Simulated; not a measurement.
# MgTl: response to strain, part 2 of 2

MgTl is deformed so: equal xy, yz and zx engineering shear strains of -1 %. What stress and forces result, by LAPW, PAW and all-electron datasets made for the crystal?

DFT LDA; a database cell (COD). «Crystal datasets» are all-electron PAW datasets made for this crystal.

### 5 Datasets made for this crystal

File input.yaml:

```yaml
crystal:
  lattice:
    - [3.635, -0.018175, -0.018175]
    - [-0.018175, 3.635, -0.018175]
    - [-0.018175, -0.018175, 3.635]
  atoms:
    - { symbol: Mg, position: [0.0, 0.0, 0.0] }
    - { symbol: Tl, position: [0.5, 0.5, 0.5] }
kpoints:
  mp_grid: { grid: [9, 9, 9] }
scf:
  occupations: { method: fermi_dirac, width: 0.05 }
hamiltonian:
  xc: lda
  pseudopotentials: { kind: all_electron, datasets: crystal }
output:
  forces: true
  stress: true
  eigenvalues: true
  efg: { contact_densities: true }
```

Run with:

```console
$ dft run input.yaml --threads 1 --pin off --max-ram 3072MiB --backend cpu --events-out ev --progress --plain --runs-dir out
```

What it wrote:

```text
hamiltonian.pseudopotentials.datasets: crystal makes datasets for this crystal and solves the spheres of its atoms anew in each pass: cutoff 240.0 eV, the density's 960.0 eV; for an error of 0.50 meV an atom under PBE, 1.0 meV for the cell; an energy difference from a run of another recipe may be off by several times the error for the cell, under r2SCAN by more, where some 0.1 meV an atom stays at smaller errors; Mg in spheres of 1.376 Å, 2 of its electrons in bands; Tl in spheres of 1.376 Å, 13 of its electrons in bands
band count auto-derived: 14 (N_el = 15.0; filled up to band 8; 12 by the electrons, moments and atoms)
Tl: output.efg is read without spin–orbit coupling, which moves field gradients at and beside such atoms by some per cent and up to a factor of two; PAW files take it under magnetization.noncollinear and magnetization.spin_orbit
Engine: dft
Pseudopotentials: kind: all_electron
Pseudopotential: Mg, paw, valence charge 2, recommended cutoff 240 eV (normal), Koelling and Harmon's equation, gaussian nucleus
Pseudopotential: Tl, paw, valence charge 13, recommended cutoff 240 eV (normal), Koelling and Harmon's equation, gaussian nucleus
Functional definition: SPW92
  exchange = slater_x
  correlation = pw_c
Crystal: 2 atoms, lattice volume = 48.026 Å³
Basis set: ecut = 240 eV, 425 PW (Γ)
Bands: 14, of which v1, the nominal top of the filled ones, is band 8 counted from 1 (7 counted from 0)
Symmetry: 12 space group operations
Space group: R-3m (ITA 166), of the structure as read, at distance tolerance 3.6e-5 Å
k-points: 85 of 729
Non-local potential: Mg, projectors of the file, l = 0: 1, l = 1: 1
Non-local potential: Tl, projectors of the file, l = 0: 1, l = 1: 1, l = 2: 2
PAW form: soft (Blöchl's): semilocal exchange-correlation on the pseudo side does not see the compensation charge
PAW one-centre angular grid: Mg, 110 points (default); XC on its mesh's 2015 points in the sphere
PAW one-centre angular grid: Tl, 590 points (default); XC on its mesh's 1811 points in the sphere
Initial density: superposition of atomic densities (neutral atoms: chi_scale 0, normalization atom)
Initial wavefunctions: pseudopotential atomic-orbital guess
Functional: x = slater, c = lda
iter 1 solved again at ethr=2.55e-3 eV; its pass at ethr=1.00e-1 eV (dr2=3.82e-1 eV) is discarded
SCF iter   1: F=—  HF=-555908.497019 eV  |F-HF|=—  |Δ(HF+E_count)|=         —  Δρ=2.58e-2  dr2=3.74e-1  ethr=2.55e-3  ⟨swp⟩=3.9  Hψ=7416  notcnv=0
preconditioner: auto → none  [metal: Δε(μ)=0.032 eV  Ē_g=14.946 eV  σ=0.050 eV  W_gap=0.16  n_scr=6 (ndim 8)  ℏωp=20.8 eV  f_vac=0.007  D(μ)=0.95/eV (n_scr^D=6)  sad-step TF]
SCF iter   2: F=—  HF=-555908.404419 eV  |F-HF|=—  |Δ(HF+E_count)|=   9.26e-2  Δρ=1.56e-2  dr2=1.52e-1  ethr=2.49e-3  ⟨swp⟩=2.0  Hψ=2352  notcnv=0
iter 3 solved again at ethr=1.01e-5 eV; its pass at ethr=1.01e-3 eV (dr2=1.52e-3 eV) is discarded
SCF iter   3: F=—  HF=-555908.336286 eV  |F-HF|=—  |Δ(HF+E_count)|=   6.81e-2  Δρ=1.99e-3  dr2=1.48e-3  ethr=1.01e-5  ⟨swp⟩=2.6  Hψ=5391  notcnv=0  defer=4
SCF iter   4: F=—  HF=-555908.337936 eV  |F-HF|=—  |Δ(HF+E_count)|=   1.65e-3  Δρ=1.30e-3  dr2=7.45e-4  ethr=9.87e-6  ⟨swp⟩=3.0  Hψ=2414  notcnv=0
SCF iter   5: F=—  HF=-555908.338129 eV  |F-HF|=—  |Δ(HF+E_count)|=   1.93e-4  Δρ=3.34e-4  dr2=1.13e-4  ethr=4.96e-6  ⟨swp⟩=3.1  Hψ=3154  notcnv=0  defer=4
SCF iter   6: F=—  HF=-555908.338063 eV  |F-HF|=—  |Δ(HF+E_count)|=   6.60e-5  Δρ=2.20e-5  dr2=2.72e-7  ethr=7.57e-7  ⟨swp⟩=3.0  Hψ=2405  notcnv=0
SCF iter   7: F=—  HF=-555908.338062 eV  |F-HF|=—  |Δ(HF+E_count)|=   7.00e-7  Δρ=4.06e-6  dr2=3.44e-9  ethr=1.82e-9  ⟨swp⟩=3.0  Hψ=2078  notcnv=0
SCF iter   8: F=-555908.338062 eV  HF=-555908.338062 eV  |F-HF|=1.28e-9  |Δ(HF+E_count)|=   3.48e-8  Δρ=1.07e-6  dr2=1.15e-9  ethr=2.29e-11  ⟨swp⟩=3.0  Hψ=2481  notcnv=0
SCF 1 converged in 8 iterations: F = -555908.338062 eV  dr2 = 1.15e-9
  Residual-converged pass: ⟨swp⟩=1.4  Hψ=1233  notcnv=0  max |occ|·‖R‖ = 5.2e-6 eV (tolerance 5.3e-6 eV)  dr2=1.15e-9  dr2_onsite=1.06e-9  max |Δocc| = 2.7e-12
SCF converged after 8 iterations
Free energy (F): -555908.338062 eV
Harris-Foulkes:  -555908.338062 eV  (|F-HF|=1.28e-9)
Internal energy: -555908.329931 eV  (E = F + TS)
E sigma→0 (E₀):  -555908.333996 eV
Entropy (-TS):   -0.008131 eV (-4.065 meV/atom)
Past the cutoff: the bands carry plane waves up to 1.75 times it, of which those up to 1.5 times it add -0.000445 eV an atom, each by itself; the spheres take 0.000674 eV an atom off the energy for waves past 1.75 times it
By the cutoff:   a pressure is off by up to 0.009 GPa (1.2 times the spheres' own share and the shells' term, over an atom's volume, and 0.004 GPa: a bound that held against runs at twice the plane waves)
Past the cutoffs: a stress includes 0.0013 GPa for waves and charges beyond them, in addition to the slope of what the spheres take
In the spheres:  the bands' charges fall short by 1.9e-6 e at most (sound up to 1e-3)
Fermi energy:    12.044396 eV
--- Per-component energies (eV) ---
  The terms above E_closure are by the made datasets' own strengths, without shells solved beside the bands.
--- Forces (eV/Å), atoms counted from 1 ---
  atom   1  Mg    -0.00000000    -0.00000000     0.00000000
  atom   2  Tl    -0.00000000    -0.00000000     0.00000000
  max |Σ_I F_I| component: 2.76e-30 eV/Å
--- Stress (GPa, compression-positive) ---
       -2.416183      -0.046706      -0.046706
       -0.046706      -2.416183      -0.046706
       -0.046706      -0.046706      -2.416183
  P = ⅓ Tr σ = -2.4162 GPa (-24.162 kbar)
--- PAW observables at the nuclei: V_zz in 10²¹ V/m², potentials from the cell's mean, atoms counted from 1 ---
  atom   1  Mg V_zz =    -0.059096   η = 0.0000   by run symmetry: allowed
            electrostatic potential = -1101.949079 V   contact ρ = 7721.604219 e/Å³
  atom   2  Tl V_zz =    -1.752903   η = 0.0000   by run symmetry: allowed
            electrostatic potential = -17125.607671 V   contact ρ = 15214709.757582 e/Å³
--- Band table (eV; the first three rows and the last of 85) ---
  k-point 0: bands = ["0.2648", "0.2648", "0.6112", "0.6219", "0.6219", "2.3882", "14.3322", "14.4356", "14.4356", "15.3054", "17.3648", "17.3648"]
  k-point 1: bands = ["0.2688", "0.2992", "0.5981", "0.6065", "0.6212", "2.5320", "12.6980", "14.5311", "14.5984", "16.0105", "17.4291", "18.6891"]
  k-point 2: bands = ["0.2789", "0.3815", "0.5599", "0.5678", "0.6246", "2.9661", "10.5950", "15.0009", "15.0683", "16.4839", "17.6130", "21.2942"]
  k-point 84: bands = ["0.3187", "0.3227", "0.3254", "0.8032", "0.8034", "7.8865", "11.5183", "11.6419", "11.7219", "13.7194", "14.3330", "14.4666"]
```

Wall time 9.1 s (1 thread of Arm Neoverse V1, shared host); peak memory 0.44 GiB.

In short: pressure -2.42 GPa; no gap; Vzz Mg1 -0.06 (η = 0.00), Tl2 -1.75 (η = 0.00) (10²¹ V/m²).

### 6 Side by side

Stress (GPa, compression positive):

```csv
method,xx,yy,zz,yz,xz,xy
LAPW,-2.42,-2.42,-2.42,-0.05,-0.05,-0.05
PAW,-2.43,-2.43,-2.43,-0.05,-0.05,-0.05
crystal datasets,-2.42,-2.42,-2.42,-0.05,-0.05,-0.05
```

| method | pressure (GPa) | Vzz Mg1 (10²¹ V/m²) | Vzz Tl2 (10²¹ V/m²) | SCF cycles, all passes |
| --- | --- | --- | --- | --- |
| LAPW | -2.42 | – | – | 10 |
| PAW | -2.43 | -0.05 | -1.81 | 7 |
| crystal datasets | -2.42 | -0.06 | -1.75 | 8 |

### 7 Summary of results

What follows sums up all 2 parts.

```
                                 quantity                                              value
                                 pressure  LAPW -2.42, PAW -2.43, crystal datasets -2.42 GPa
largest shear or deviatoric stress (LAPW)                                           0.05 GPa
```

**Reading.** The largest part of the stress beyond the pressure is 0.05 GPa in size; the atoms are carried along and not relaxed. No run of the undeformed cell stands beside it, so the pressure holds what the given cell had before the change. PAW: stress within 0.01 GPa of LAPW. Crystal datasets: stress within 0.01 GPa of LAPW. Spin-orbit coupling is left out, though the cell holds Tl; in elements this heavy it can shift bands and gaps by tenths of an eV.
